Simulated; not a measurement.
# Sr4GaSn3: one candidate structure, part 2 of 2

Aim: relax Sr4GaSn3 from this start, structure listed in a database for this formula (Pmm2, No. 25), and see where it ends.

DFT PBEsol, scalar-relativistic, plane waves, PAW. Earlier steps stand in the parts before.

## (3) Full relaxation

input.yaml reads:

```yaml
crystal:
  lattice:
    - [4.599203, 0.0, 0.0]
    - [0.0, 4.986627, 0.0]
    - [0.0, 0.0, 12.118257]
  atoms:
    - { symbol: Sr, position: [0.0, 0.0, 0.360576] }
    - { symbol: Sr, position: [0.0, 0.5, 0.864819] }
    - { symbol: Sr, position: [0.5, 0.5, 0.135069] }
    - { symbol: Sr, position: [0.5, 0.0, 0.637745] }
    - { symbol: Ga, position: [0.0, 0.0, 0.073825] }
    - { symbol: Sn, position: [0.0, 0.5, 0.577429] }
    - { symbol: Sn, position: [0.5, 0.5, 0.422089] }
    - { symbol: Sn, position: [0.5, 0.0, 0.928448] }
basis:
  ecutwfc: 420
kpoints:
  mp_grid: { grid: [8, 8, 4] }
hamiltonian:
  xc: pbesol
scf:
  occupations: { method: gaussian, width: 0.1 }
output:
  forces: true
  stress: true
  eigenvalues: true
relax:
  adjacent_minimum: "off"
  f_tol: 0.01
  max_steps: 80
  cell: { stress_tol: 0.05 }
```

Run with:

```sh
> dft run input.yaml --threads 1 --pin off --max-ram 2560MiB --backend cpu --events-out ev --progress --plain --runs-dir out
```

The log of the run:

```text
Warning: RAYON_NUM_THREADS=1 ignored (pool sized by the plan → 1); use --threads N
Engine: dft, aarch64-unknown-linux-gnu
Pseudopotentials: kind: paw
Pseudopotential: Sr, paw, valence charge 10, recommended cutoff 420 eV (normal), Sr.paw
Pseudopotential: Ga, paw, valence charge 13, recommended cutoff 420 eV (normal), Ga.paw
Pseudopotential: Sn, paw, valence charge 14, recommended cutoff 420 eV (normal), Sn.paw
Functional definition: PBEsol
  exchange = pbesol_x
  correlation = pbesol_c
Crystal: 8 atoms, lattice volume = 277.926 Å³
Basis set: ecut = 420 eV, 5463 PW (Γ), exchange–correlation on 64×72×162 points (8 copies of the dense FFT grid, shifted against one another)
Bands: 57, of which v1, the nominal top of the filled ones, is band 48 counted from 1 (47 counted from 0)
Symmetry: 4 space group operations
Space group: Pmm2 (ITA 25), of the structure as read, at distance tolerance 6.5e-5 Å
k-points: 75 of 256 (time reversal used)
Non-local potential: Sr, projectors of the file, l = 0: 3, l = 1: 2, l = 2: 2
Non-local potential: Ga, projectors of the file, l = 0: 2, l = 1: 2, l = 2: 3, l = 3: 1
Non-local potential: Sn, projectors of the file, l = 0: 2, l = 1: 2, l = 2: 2, l = 3: 2
PAW form: soft (Blöchl's): semilocal exchange-correlation on the pseudo side does not see the compensation charge
PAW frozen core: Sr, regenerated for the run's functional, and the local potential with it (the file was generated under x = pbe(κ = 0.804, μ = 0.2195149727645171), c = pbe(β = 0.06672455060314922))
PAW frozen core: Ga, regenerated for the run's functional, and the local potential with it (the file was generated under x = pbe(κ = 0.804, μ = 0.2195149727645171), c = pbe(β = 0.06672455060314922))
PAW frozen core: Sn, regenerated for the run's functional, and the local potential with it (the file was generated under x = pbe(κ = 0.804, μ = 0.2195149727645171), c = pbe(β = 0.06672455060314922))
PAW one-centre angular grid: Sr, 110 points (default); XC on 64 Gauss nodes
PAW one-centre angular grid: Ga, 590 points (default); XC on 64 Gauss nodes
PAW one-centre angular grid: Sn, 590 points (default); XC on 64 Gauss nodes
Initial density: superposition of atomic densities (neutral atoms: chi_scale 0, normalization atom), corrected by the library's trained network
Initial wavefunctions: pseudopotential atomic-orbital guess
Functional: x = pbesol(κ = 0.804, μ = 0.12345679012345678), c = pbesol(β = 0.046)
SCF iter   1: F=—  HF=-35566.564052 eV  |F-HF|=—  |Δ(HF+E_count)|=         —  Δρ=2.45e-3  dr2=3.98e-2  ethr=1.77e-3  ⟨swp⟩=12.3  Hψ=22841  notcnv=0
preconditioner: auto → Kerker (q_TF=auto, 2.281 Å⁻¹)  [metal: Δε(μ)=0.024 eV  Ē_g=5.088 eV  σ=0.100 eV  W_gap=0.13  n_scr=56 (ndim 8)  ℏωp=10.7 eV  f_vac=0.000  D(μ)=2.73/eV (n_scr^D=6)]
SCF iter   2: F=—  HF=-35566.560358 eV  |F-HF|=—  |Δ(HF+E_count)|=   3.69e-3  Δρ=1.48e-3  dr2=2.23e-2  ethr=4.19e-5  ⟨swp⟩=2.1  Hψ=6210  notcnv=0  defer=1
SCF iter   3: F=—  HF=-35566.558106 eV  |F-HF|=—  |Δ(HF+E_count)|=   2.25e-3  Δρ=6.15e-4  dr2=2.81e-3  ethr=2.35e-5  ⟨swp⟩=2.3  Hψ=6079  notcnv=0  defer=1
SCF iter   4: F=—  HF=-35566.557426 eV  |F-HF|=—  |Δ(HF+E_count)|=   6.80e-4  Δρ=2.91e-4  dr2=1.20e-3  ethr=2.96e-6  ⟨swp⟩=2.0  Hψ=5292  notcnv=0  defer=1
SCF iter   5: F=—  HF=-35566.557243 eV  |F-HF|=—  |Δ(HF+E_count)|=   1.83e-4  Δρ=1.12e-4  dr2=2.99e-4  ethr=1.26e-6  ⟨swp⟩=2.0  Hψ=4706  notcnv=0  defer=1
SCF iter   6: F=—  HF=-35566.557218 eV  |F-HF|=—  |Δ(HF+E_count)|=   2.60e-5  Δρ=8.81e-5  dr2=5.00e-5  ethr=3.15e-7  ⟨swp⟩=2.3  Hψ=7387  notcnv=0  defer=1
SCF iter   7: F=—  HF=-35566.557440 eV  |F-HF|=—  |Δ(HF+E_count)|=   2.23e-4  Δρ=1.87e-5  dr2=3.98e-6  ethr=5.26e-8  ⟨swp⟩=2.0  Hψ=7378  notcnv=0  defer=1
SCF iter   8: F=—  HF=-35566.557439 eV  |F-HF|=—  |Δ(HF+E_count)|=   6.18e-7  Δρ=6.47e-6  dr2=3.23e-7  ethr=4.19e-9  ⟨swp⟩=2.0  Hψ=4912  notcnv=0  defer=1
SCF iter   9: F=-35566.557439 eV  HF=-35566.557439 eV  |F-HF|=3.43e-8  |Δ(HF+E_count)|=   5.29e-8  Δρ=2.39e-6  dr2=4.53e-8  ethr=1.05e-10  ⟨swp⟩=13.9  Hψ=22616  notcnv=0
SCF 1 converged in 9 iterations: F = -35566.557439 eV  dr2 = 4.53e-8
relax step   1: F+E_penalty+E_count = -35566.55743932 eV  Δ(F+E_penalty+E_count) = +0.000e0 eV  max|allowed force component| = 1.329e-1 eV/Å  Δτ_max = 0.0000 Å  P = -1.826 GPa  Ω = 277.926 Å³  (9 SCF iters, dr2 threshold 1.00e-7 eV, accepted)
Crystal: 8 atoms, lattice volume = 262.990 Å³
Basis set: ecut = 420 eV, 5113 PW (Γ), exchange–correlation on 64×72×162 points (8 copies of the dense FFT grid, shifted against one another)
Initial density: handed on by an earlier stage of this run
Initial wavefunctions: those handed on with the density
iter 1 solved again at ethr=1.18e-4 eV; its pass at ethr=3.10e-3 eV (dr2=1.12e-1 eV) is discarded
SCF iter   1: F=—  HF=-35566.671080 eV  |F-HF|=—  |Δ(HF+E_count)|=         —  Δρ=2.43e-3  dr2=1.13e-1  ethr=1.18e-4  ⟨swp⟩=1.1  Hψ=25369  notcnv=0
preconditioner: auto → Kerker (q_TF=auto, 2.302 Å⁻¹)  [metal: Δε(μ)=0.004 eV  Ē_g=16.421 eV  σ=0.100 eV  W_gap=0.02  n_scr=56 (ndim 8)  ℏωp=21.4 eV  f_vac=0.000  D(μ)=3.07/eV (n_scr^D=12)]
SCF iter   2: F=—  HF=-35566.661723 eV  |F-HF|=—  |Δ(HF+E_count)|=   9.36e-3  Δρ=1.52e-3  dr2=5.26e-2  ethr=1.18e-4  ⟨swp⟩=1.0  Hψ=4275  notcnv=0
SCF iter   3: F=—  HF=-35566.655811 eV  |F-HF|=—  |Δ(HF+E_count)|=   5.91e-3  Δρ=5.92e-4  dr2=2.95e-3  ethr=5.54e-5  ⟨swp⟩=2.0  Hψ=4740  notcnv=0
SCF iter   4: F=—  HF=-35566.655165 eV  |F-HF|=—  |Δ(HF+E_count)|=   6.46e-4  Δρ=3.54e-4  dr2=1.17e-3  ethr=3.10e-6  ⟨swp⟩=2.0  Hψ=5542  notcnv=0
SCF iter   5: F=—  HF=-35566.654997 eV  |F-HF|=—  |Δ(HF+E_count)|=   1.68e-4  Δρ=1.43e-4  dr2=3.10e-4  ethr=1.23e-6  ⟨swp⟩=2.0  Hψ=4674  notcnv=0
SCF iter   6: F=—  HF=-35566.655192 eV  |F-HF|=—  |Δ(HF+E_count)|=   1.95e-4  Δρ=4.65e-5  dr2=2.30e-5  ethr=3.26e-7  ⟨swp⟩=2.0  Hψ=4781  notcnv=0
SCF iter   7: F=—  HF=-35566.655190 eV  |F-HF|=—  |Δ(HF+E_count)|=   2.64e-6  Δρ=1.60e-5  dr2=2.24e-6  ethr=2.42e-8  ⟨swp⟩=2.2  Hψ=5311  notcnv=0
SCF iter   8: F=-35566.655189 eV  HF=-35566.655190 eV  |F-HF|=1.37e-7  |Δ(HF+E_count)|=   2.88e-7  Δρ=6.00e-6  dr2=2.83e-7  ethr=8.42e-10  ⟨swp⟩=11.1  Hψ=20345  notcnv=0
SCF 2 converged in 8 iterations: F = -35566.655189 eV  dr2 = 2.83e-7
relax step   2: F+E_penalty+E_count = -35566.65518937 eV  Δ(F+E_penalty+E_count) = -9.775e-2 eV  max|allowed force component| = 6.181e-2 eV/Å  Δτ_max = 0.0335 Å  P = -0.061 GPa  Ω = 262.990 Å³  energy of the carried Pulay correction = +1.036e-3 eV  (8 SCF iters, dr2 threshold 8.00e-7 eV, accepted)
Crystal: 8 atoms, lattice volume = 262.507 Å³
Basis set: ecut = 420 eV, 5105 PW (Γ), exchange–correlation on 64×72×162 points (8 copies of the dense FFT grid, shifted against one another)
iter 1 solved again at ethr=5.38e-6 eV; its pass at ethr=3.10e-3 eV (dr2=5.11e-3 eV) is discarded
SCF iter   1: F=—  HF=-35566.656549 eV  |F-HF|=—  |Δ(HF+E_count)|=         —  Δρ=5.79e-4  dr2=5.77e-3  ethr=5.38e-6  ⟨swp⟩=3.1  Hψ=20768  notcnv=0  defer=1
preconditioner: auto → Kerker (q_TF=auto, 2.303 Å⁻¹)  [metal: Δε(μ)=0.018 eV  Ē_g=16.482 eV  σ=0.100 eV  W_gap=0.10  n_scr=56 (ndim 8)  ℏωp=21.4 eV  f_vac=0.000  D(μ)=2.83/eV (n_scr^D=10)]
SCF iter   2: F=—  HF=-35566.656165 eV  |F-HF|=—  |Δ(HF+E_count)|=   3.84e-4  Δρ=3.32e-4  dr2=2.39e-3  ethr=5.38e-6  ⟨swp⟩=1.0  Hψ=4275  notcnv=0
SCF iter   3: F=—  HF=-35566.655911 eV  |F-HF|=—  |Δ(HF+E_count)|=   2.54e-4  Δρ=7.05e-5  dr2=7.87e-5  ethr=2.51e-6  ⟨swp⟩=1.6  Hψ=4339  notcnv=0
SCF iter   4: F=—  HF=-35566.656149 eV  |F-HF|=—  |Δ(HF+E_count)|=   2.39e-4  Δρ=4.96e-5  dr2=1.06e-5  ethr=8.28e-8  ⟨swp⟩=2.1  Hψ=6892  notcnv=0
SCF iter   5: F=—  HF=-35566.656146 eV  |F-HF|=—  |Δ(HF+E_count)|=   3.64e-6  Δρ=1.79e-5  dr2=1.94e-6  ethr=1.12e-8  ⟨swp⟩=2.0  Hψ=7054  notcnv=0
SCF iter   6: F=—  HF=-35566.656145 eV  |F-HF|=—  |Δ(HF+E_count)|=   4.72e-7  Δρ=9.88e-6  dr2=5.00e-7  ethr=2.04e-9  ⟨swp⟩=2.0  Hψ=6554  notcnv=0
SCF iter   7: F=-35566.656145 eV  HF=-35566.656145 eV  |F-HF|=6.05e-8  |Δ(HF+E_count)|=   5.32e-8  Δρ=3.73e-6  dr2=1.03e-7  ethr=2.51e-10  ⟨swp⟩=8.8  Hψ=18789  notcnv=0
SCF 3 converged in 7 iterations: F = -35566.656145 eV  dr2 = 1.03e-7
relax step   3: F+E_penalty+E_count = -35566.65614520 eV  Δ(F+E_penalty+E_count) = -9.558e-4 eV  max|allowed force component| = 3.128e-2 eV/Å  Δτ_max = 0.0122 Å  P = +0.009 GPa  Ω = 262.507 Å³  energy of the carried Pulay correction = +1.070e-3 eV  (7 SCF iters, dr2 threshold 2.39e-7 eV, accepted)
Crystal: 8 atoms, lattice volume = 262.564 Å³
iter 1 solved again at ethr=1.05e-7 eV; its pass at ethr=3.10e-3 eV (dr2=9.95e-5 eV) is discarded
SCF iter   1: F=—  HF=-35566.656074 eV  |F-HF|=—  |Δ(HF+E_count)|=         —  Δρ=1.40e-4  dr2=1.14e-4  ethr=1.05e-7  ⟨swp⟩=3.3  Hψ=20819  notcnv=0
preconditioner: auto → Kerker (q_TF=auto, 2.303 Å⁻¹)  [metal: Δε(μ)=0.014 eV  Ē_g=16.484 eV  σ=0.100 eV  W_gap=0.08  n_scr=56 (ndim 8)  ℏωp=21.4 eV  f_vac=0.000  D(μ)=2.74/eV (n_scr^D=6)]
SCF iter   2: F=—  HF=-35566.656055 eV  |F-HF|=—  |Δ(HF+E_count)|=   1.90e-5  Δρ=8.02e-5  dr2=4.67e-5  ethr=1.05e-7  ⟨swp⟩=1.0  Hψ=4275  notcnv=0
SCF iter   3: F=—  HF=-35566.656297 eV  |F-HF|=—  |Δ(HF+E_count)|=   2.42e-4  Δρ=1.39e-5  dr2=2.42e-6  ethr=4.92e-8  ⟨swp⟩=2.3  Hψ=5588  notcnv=0
SCF iter   4: F=—  HF=-35566.656297 eV  |F-HF|=—  |Δ(HF+E_count)|=   2.78e-7  Δρ=1.05e-5  dr2=5.84e-7  ethr=2.55e-9  ⟨swp⟩=2.0  Hψ=6715  notcnv=0
SCF iter   5: F=—  HF=-35566.656296 eV  |F-HF|=—  |Δ(HF+E_count)|=   1.40e-7  Δρ=4.43e-6  dr2=1.23e-7  ethr=6.15e-10  ⟨swp⟩=2.0  Hψ=5508  notcnv=0
SCF iter   6: F=-35566.656296 eV  HF=-35566.656296 eV  |F-HF|=5.25e-9  |Δ(HF+E_count)|=   2.24e-8  Δρ=1.41e-6  dr2=1.25e-8  ethr=6.44e-11  ⟨swp⟩=7.5  Hψ=17440  notcnv=0
SCF 4 converged in 6 iterations: F = -35566.656296 eV  dr2 = 1.25e-8
relax step   4: F+E_penalty+E_count = -35566.65629643 eV  Δ(F+E_penalty+E_count) = -1.512e-4 eV  max|allowed force component| = 9.680e-4 eV/Å  Δτ_max = 0.0044 Å  P = +0.001 GPa  Ω = 262.564 Å³  energy of the carried Pulay correction = +1.066e-3 eV  (6 SCF iters, dr2 threshold 6.11e-8 eV, accepted)
Basis set: ecut = 420 eV, 5105 PW (Γ), exchange–correlation on 60×72×160 points (8 copies of the dense FFT grid, shifted against one another)
Initial wavefunctions: pseudopotential atomic-orbital guess (no wavefunctions were taken with the density)
iter 1 solved again at ethr=7.63e-7 eV; its pass at ethr=3.10e-3 eV (dr2=7.25e-4 eV) is discarded
SCF iter   1: F=—  HF=-35566.655248 eV  |F-HF|=—  |Δ(HF+E_count)|=         —  Δρ=3.70e-5  dr2=7.07e-7  ethr=7.63e-7  ⟨swp⟩=4.0  Hψ=34688  notcnv=0
eigensolver tolerance schedule: the retry pair's looser diagonalisation over-reported the residual by 1024.55 of it (diagonalisation noise at 0.34 of the residual, at the tolerance the schedule requests for it); recorded, not acted on — ethr = c·dr2/N_el stays at c = 1.0e-1
SCF iter   2: F=—  HF=-35566.655234 eV  |F-HF|=—  |Δ(HF+E_count)|=   1.47e-5  Δρ=2.51e-5  dr2=5.80e-7  ethr=7.44e-10  ⟨swp⟩=3.1  Hψ=10700  notcnv=0
SCF iter   3: F=—  HF=-35566.655234 eV  |F-HF|=—  |Δ(HF+E_count)|=   1.56e-7  Δρ=6.21e-6  dr2=3.72e-8  ethr=6.11e-10  ⟨swp⟩=2.0  Hψ=5489  notcnv=0
SCF iter   4: F=—  HF=-35566.655234 eV  |F-HF|=—  |Δ(HF+E_count)|=   4.21e-8  Δρ=1.49e-6  dr2=6.00e-9  ethr=3.92e-11  ⟨swp⟩=2.0  Hψ=5545  notcnv=0
SCF iter   5: F=—  HF=-35566.655234 eV  |F-HF|=—  |Δ(HF+E_count)|=  2.40e-10  Δρ=4.86e-7  dr2=1.09e-9  ethr=6.31e-12  ⟨swp⟩=2.0  Hψ=7426  notcnv=0
SCF iter   6: F=—  HF=-35566.655234 eV  |F-HF|=—  |Δ(HF+E_count)|=  4.00e-10  Δρ=1.79e-7  dr2=3.24e-10  ethr=1.15e-12  ⟨swp⟩=2.0  Hψ=6740  notcnv=0
SCF iter   7: F=—  HF=-35566.655234 eV  |F-HF|=—  |Δ(HF+E_count)|=  2.91e-11  Δρ=6.61e-8  dr2=8.58e-11  ethr=1.00e-12  ⟨swp⟩=1.0  Hψ=4275  notcnv=0
SCF iter   8: F=-35566.655234 eV  HF=-35566.655234 eV  |F-HF|=0.00e0  |Δ(HF+E_count)|=    0.00e0  Δρ=2.69e-8  dr2=4.07e-12  ethr=1.00e-12  ⟨swp⟩=8.1  Hψ=17174  notcnv=0
SCF 5 converged in 8 iterations: F = -35566.655234 eV  dr2 = 4.07e-12
relax step   5: F+E_penalty+E_count = -35566.65523363 eV  Δ(F+E_penalty+E_count) = +1.063e-3 eV  max|allowed force component| = 9.150e-4 eV/Å  Δτ_max = 0.0000 Å  P = +0.001 GPa  Ω = 262.564 Å³  stress off target by 3.54e-3 GPa  SCF on the basis re-selected at this cell (its energy is not comparable with the rows above)  (8 SCF iters)
basis re-selected at this cell: Δ(F+E_penalty+E_count) = +1.063e-3 eV, ΔP = -0.000 GPa vs the last step (what re-selecting the basis moved, of the pressure what is left beyond the Pulay correction that the steps carried, after the strain that the cell walked since its last selection, with what the two solves' SCF thresholds leave and, on support functions, any second-order correction that the steps lacked; it is no measure of the basis error at this ecutwfc). The dense FFT grid was sized anew with the basis: this SCF ran on 30×36×80 points, the steps before it on 32×36×81, so part of this shift can come from that change (see relax.cell in the input reference). This SCF's stress stands 3.54e-3 GPa from its target on what of the cell is left free (relax.cell.stress_tol is 5.00e-2 GPa) and its largest allowed force component is 9.15e-4 eV/Å (relax.f_tol is 1.00e-2 eV/Å): within both
SCF converged after 8 iterations
Free energy (F): -35566.655234 eV
Harris-Foulkes:  -35566.655234 eV  (|F-HF|=0.00e0)
Internal energy: -35566.641511 eV  (E = F + TS)
E sigma→0 (E₀):  -35566.648372 eV
Entropy (-TS):   -0.013722 eV (-1.715 meV/atom)
Fermi energy:    8.166513 eV
--- Per-component energies (eV) ---
  E_band       = -777.028692
  E_kinetic    = 1660.181269
  E_local      = -8332.436331  (includes V_loc(G=0)·N_el)
  E_nonlocal   = 1145.406324
  E_hartree    = 3693.880388
  E_xc         = -1892.316508
  E_vxc        = -994.547747  (∫ρ·V_xc dr)
  E_paw        = -24723.477388  (= ΣΔE_a)
  E_vpaw       = -1643.392848  (= ΣTr[D̂ρ^β])
  E_aug_tail   = -0.000121  (compensation charges beyond the density's cutoff)
  E_ewald      = -7120.134032
  E_core_change = 2.254887  (= ΣΔE_core)
  E_smearing   = -0.013722  (= −TS)
  E_closure    = -0.000000  (closes the sum)
  Σ components = -35566.655234   (vs F -35566.655234, Δ=0.00e0)
--- Forces (eV/Å), atoms counted from 1 ---
  atom   1  Sr     0.00000000    -0.00000000    -0.00091496
  atom   2  Sr     0.00000000    -0.00000000     0.00039721
  atom   3  Sr     0.00000000     0.00000000    -0.00008921
  atom   4  Sr     0.00000000     0.00000000    -0.00068517
  atom   5  Ga     0.00000000     0.00000000     0.00067478
  atom   6  Sn     0.00000000     0.00000000     0.00086683
  atom   7  Sn     0.00000000    -0.00000000     0.00064756
  atom   8  Sn     0.00000000    -0.00000000    -0.00089669
  max |Σ_I F_I| component: 3.46e-7 eV/Å
--- Stress (GPa, compression-positive) ---
        0.003536       0.000000      -0.000000
        0.000000      -0.000375       0.000000
       -0.000000       0.000000      -0.000870
  P = ⅓ Tr σ = 0.0008 GPa (0.008 kbar)
--- Band table (eV; the first three rows and the last of 75) ---
  k-point 0: bands = ["-27.4427", "-27.4322", "-27.3831", "-27.3370", "-13.0670", "-12.9596", "-12.8673", "-12.8673", "-12.8110", "-12.7663", "-12.7594", "-12.7467", "-12.6990", "-12.6884", "-12.4340", "-12.4307", "-12.4081", "-12.3879", "-12.3867", "-9.5923", "-9.5481", "-9.5273", "-9.5126", "-9.4776", "-9.4503", "-9.4294", "-9.4279", "-9.3898", "-9.3741", "-9.3554", "-9.3208", "-6.1566", "-6.1486", "-6.1449", "-6.1248", "-6.1202", "-0.9233", "-0.0113", "2.2912", "3.4758", "6.2459", "6.8114", "6.9739", "7.3757", "7.6025", "7.6807", "8.0433", "8.3981", "8.4646", "9.3545", "9.4318", "10.3614", "10.5205", "10.6041", "10.6273", "10.6801", "10.9494"]
  k-point 1: bands = ["-27.4427", "-27.4322", "-27.3830", "-27.3370", "-13.0670", "-12.9597", "-12.8673", "-12.8673", "-12.8110", "-12.7663", "-12.7594", "-12.7467", "-12.6990", "-12.6884", "-12.4340", "-12.4307", "-12.4081", "-12.3879", "-12.3867", "-9.5873", "-9.5470", "-9.5400", "-9.5143", "-9.4763", "-9.4376", "-9.4320", "-9.4284", "-9.3864", "-9.3744", "-9.3604", "-9.3215", "-6.1566", "-6.1486", "-6.1449", "-6.1248", "-6.1202", "-0.9163", "-0.0259", "2.3227", "3.4351", "6.3558", "6.8158", "6.9760", "7.3371", "7.3689", "7.6787", "8.1461", "8.3620", "8.7984", "9.3025", "9.4015", "10.0486", "10.2979", "10.5202", "10.7418", "10.7420", "11.0282"]
  k-point 2: bands = ["-27.4426", "-27.4323", "-27.3830", "-27.3370", "-13.0670", "-12.9597", "-12.8673", "-12.8673", "-12.8110", "-12.7662", "-12.7594", "-12.7467", "-12.6990", "-12.6885", "-12.4340", "-12.4307", "-12.4081", "-12.3879", "-12.3867", "-9.5792", "-9.5542", "-9.5459", "-9.5161", "-9.4748", "-9.4357", "-9.4274", "-9.4253", "-9.3833", "-9.3748", "-9.3667", "-9.3223", "-6.1566", "-6.1486", "-6.1449", "-6.1248", "-6.1202", "-0.9092", "-0.0407", "2.3559", "3.3931", "6.5135", "6.8204", "6.9781", "7.0828", "7.3621", "7.6767", "8.2604", "8.3650", "9.1010", "9.1305", "9.4715", "9.8575", "10.2323", "10.3680", "10.4647", "10.7494", "11.2880"]
  k-point 74: bands = ["-27.4340", "-27.4331", "-27.3789", "-27.3351", "-12.9743", "-12.9725", "-12.8573", "-12.8556", "-12.8445", "-12.8375", "-12.7408", "-12.7375", "-12.7030", "-12.6992", "-12.4378", "-12.4205", "-12.4115", "-12.3884", "-12.3813", "-9.5716", "-9.5676", "-9.5676", "-9.5621", "-9.5063", "-9.4893", "-9.4735", "-9.4539", "-9.4280", "-9.3984", "-9.3666", "-9.3614", "-6.1615", "-6.1461", "-6.1395", "-6.1239", "-6.1196", "0.9564", "0.9618", "1.4260", "2.4036", "5.7959", "5.8265", "6.3358", "6.4302", "6.8159", "6.8709", "7.0017", "7.4354", "8.5785", "8.6318", "8.7487", "8.7583", "11.4967", "11.5015", "11.5826", "11.5880", "11.9570"]
--- Relaxed structure (4 steps of the walk, 4 accepted, 1 SCFs on fresh bases) ---
  F+E_penalty+E_count = -35566.65523363 eV   max|allowed force component| = 9.150e-4 eV/Å   (the final SCF, on the basis selected at the relaxed cell)
  cell:  # Å, volume = 262.5638 Å³
    - [4.480972319407881, 0.0, 0.0]
    - [0.0, 4.904417409114616, 0.0]
    - [0.0, 0.0, 11.947446227095968]
  atoms:
    - { symbol: Sr, position: [0.0, 0.0, 0.3569942541376287] }
    - { symbol: Sr, position: [0.0, 0.49999999999999994, 0.865750920087418] }
    - { symbol: Sr, position: [0.5, 0.49999999999999994, 0.13517664635610374] }
    - { symbol: Sr, position: [0.5, 0.0, 0.6392716326247696] }
    - { symbol: Ga, position: [0.0, 0.0, 0.07415908912950253] }
    - { symbol: Sn, position: [0.0, 0.49999999999999994, 0.5772237854280289] }
    - { symbol: Sn, position: [0.5, 0.49999999999999994, 0.4212544666942549] }
    - { symbol: Sn, position: [0.5, 0.0, 0.9301692055422938] }
```

Wall time 12 min (1 thread of Arm Neoverse V1, shared host); peak memory 1 GiB.

Step by step:

| step | E - E(step 1) (eV/cell) | largest force component (eV/Å) | pressure (GPa) | volume (Å³) |
| --- | --- | --- | --- | --- |
| 1 | 0.0000 | 0.1329 | -1.83 | 277.93 |
| 2 | -0.0978 | 0.0618 | -0.06 | 262.99 |
| 3 | -0.0987 | 0.0313 | 0.01 | 262.51 |
| 4 | -0.0989 | 0.0010 | 0.00 | 262.56 |
| 5 | -0.0978 | 0.0009 | 0.00 | 262.56 |

Step 1 is the start. Step 5 repeats the geometry before it on a plane-wave basis chosen anew for that cell, so its energy need not be comparable with the rows above.

|  | before | after | change |
| --- | --- | --- | --- |
| a (Å) | 4.599 | 4.481 | -2.6 % |
| b (Å) | 4.987 | 4.904 | -1.6 % |
| c (Å) | 12.118 | 11.947 | -1.4 % |
| volume (Å³/atom) | 34.74 | 32.82 | -5.5 % |
| shortest distance (Å) | 2.897 | 2.825 | -2.5 % |
| space group (0.01 Å) | Pmm2 | Pmm2 | same |

Forces and stress were held to the start's 4 operations: a distortion of lower symmetry was not tested.

## (4) Results

What follows sums up all 2 parts. Changes of volume or cell count from the first structure of part 1.

Formation energies count from the elements, computed with the same settings in runs not shown here.

| quantity | value |
| --- | --- |
| cell | a = 4.481 Å, b = 4.904 Å, c = 11.947 Å, α = 90.00°, β = 90.00°, γ = 90.00° |
| space group | Pmm2 (No. 25) |
| volume | 32.82 Å³/atom |
| gap on the mesh | none (metal) |
| formation energy from the elements | -0.656 eV/atom |

What this shows: The space group stayed Pmm2, and from the first guess the volume went from 34.74 to 32.82 Å³/atom. With -0.66 eV/atom it lies under the elements, which doesn't yet make it stable against other compounds of them.
